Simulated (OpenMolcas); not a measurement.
# Ag⁴⁺ among point charges: CASSCF and CASPT2 levels and susceptibility, part 2 of 2

How does a field of 6 point charges split the states of Ag⁴⁺, and what χT follows?

OpenMolcas 26.06; ANO-RCC-VDZP, DKH2, active space 7 electrons in 5 orbitals (4d), orbitals: per spin and parity. Surroundings: 6 point charges of -1.36 e arranged as a tetragonal octahedron (D4h), 2.01 Å from the ion, with the axial distance 2.131 Å. The steps go on from the part before.

### 8 Results

The summary covers parts 1 to 2.

| quantity | value |
| --- | --- |
| method | SS-CASPT2, IPEA 0.25, imaginary shift 0.1 (closed shells correlated: 4s 4p) |
| spin-free ground state | 4A2, 1-fold in its orbital part |
| first state of the same spin within the active space | 4E at 612 cm⁻¹ |
| lowest level | 2-fold E1/2, g = 2.38, 6.12, 6.12 |
| next level | 638.7 cm⁻¹ |
| χT at 300 K | 3.98 cm³ K/mol |
| effective moment at 300 K | 5.64 μB |

Cost by method:

```
                                              method  time of its own steps  time with the reference
                                           A. CASSCF                   10 s                     10 s
B. SS-CASPT2, IPEA 0.25, imaginary shift 0.1, +4s 4p                  3.3 s                     14 s
```

Times are of one thread on a shared host.

The spin-free ground state (4A2) comes to 99 % from free-ion F terms and keeps the highest spin of the shell. χT at 300 K is 3.98, against 1.88 cm³ K/mol for the spin alone, so orbital moment adds to it. An active space of the d shell alone favours high spin; real ions in strong fields can be low spin. The field of point charges can differ much from that of real complexes. With metal d orbitals alone active, the gaps between spin states are rough; where two lie within a few thousand cm-1, their order is open. This is an electrostatic model: the charges have no orbitals.

Of two timed runs behind this, the shorter took 3.3 s of wall time and the longer 10 s, on one thread of Arm Neoverse V1. Launch command: `OMP_NUM_THREADS=1 MOLCAS_MEM=1689 MOLCAS_PROJECT=a pymolcas a.inp > a.log`. The machines were shared, so the times are rough.
